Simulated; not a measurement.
Crystal: CrCoPt2.

```
Pt Co Cr
1.0
     1.35003    0.77944    8.70058
    -1.35003    0.77944    8.70058
     0.00000   -1.55888    8.70058
Pt Co Cr
2 1 1
Direct
  0.25558 0.25558 0.25558
  0.49329 0.49329 0.49329
  0.00571 0.00571 0.00571
  0.74542 0.74542 0.74542
```

The cell comes from a database or a generator and needn't be the stable form of this composition.

| Item | Value |
| --- | --- |
| Program | unnamed code |
| Task | single point |
| Functional | PBE |
| Potentials or basis | built-in PAW |
| Cutoff | 420 eV (not typed: the program's choice for these potentials) |
| k mesh | 11 × 11 × 11 |
| Occupations | fermi-dirac, width 0.05 eV |
| Spin | collinear spin, ferromagnetic start |
| Starting moments | [0.0, 0.0, 2.0, 3.0] μB |

On this cell: pressure -1.3 GPa; largest force 0.110 eV/Å; net moment 1.05 μB per cell; site moments Pt +0.12, -0.00; Co +1.43; Cr -0.41 μB; band gap on the k mesh none (metal or under the smearing width).

The same run follows on a disturbed copy (atoms moved at random, drawn with an rms of 0.05 Å):

```
CELL_PARAMETERS angstrom
1.35003 0.77944 8.70058
-1.35003 0.77944 8.70058
0.00000 -1.55888 8.70058
ATOMIC_POSITIONS crystal
Pt 0.23407 0.23774 0.29369
Pt 0.48119 0.50496 0.49403
Co 0.02006 0.00200 0.99017
Cr 0.76394 0.75026 0.72405
```

What does the disturbed cell give?

The energy (extrapolated to zero smearing) moves by +7.8 meV/atom; pressure -0.8 GPa; largest force 0.484 eV/Å; net moment 1.16 μB per cell; site moments Pt +0.14, +0.00; Co +1.53; Cr -0.42 μB; band gap on the k mesh none (metal or under the smearing width).

Forces in eV/Å, atoms in the order of the input:
```
Pt   0.014  0.217 -0.096
Pt   0.133  0.078  0.097
Co  -0.041 -0.136  0.444
Cr  -0.106 -0.159 -0.445
```

Stress tensor (GPa, compression positive):
```
-1.10  0.19  0.55
 0.19 -0.89 -0.18
 0.55 -0.18 -0.26
```

Caveats: the starting moments weren't kept.

Of two timed runs behind this (PBE single point; inputs of 4 atoms), the shorter took 2 min of wall time and the longer 8.4 min, on 2 threads of Arm Neoverse N1. Launch command: `dft run input.yaml --threads 2 --pin off --max-ram 5120MiB --backend cpu --events-out ev --progress --plain --runs-dir out`. The hosts were shared with other jobs. The program was a development build.
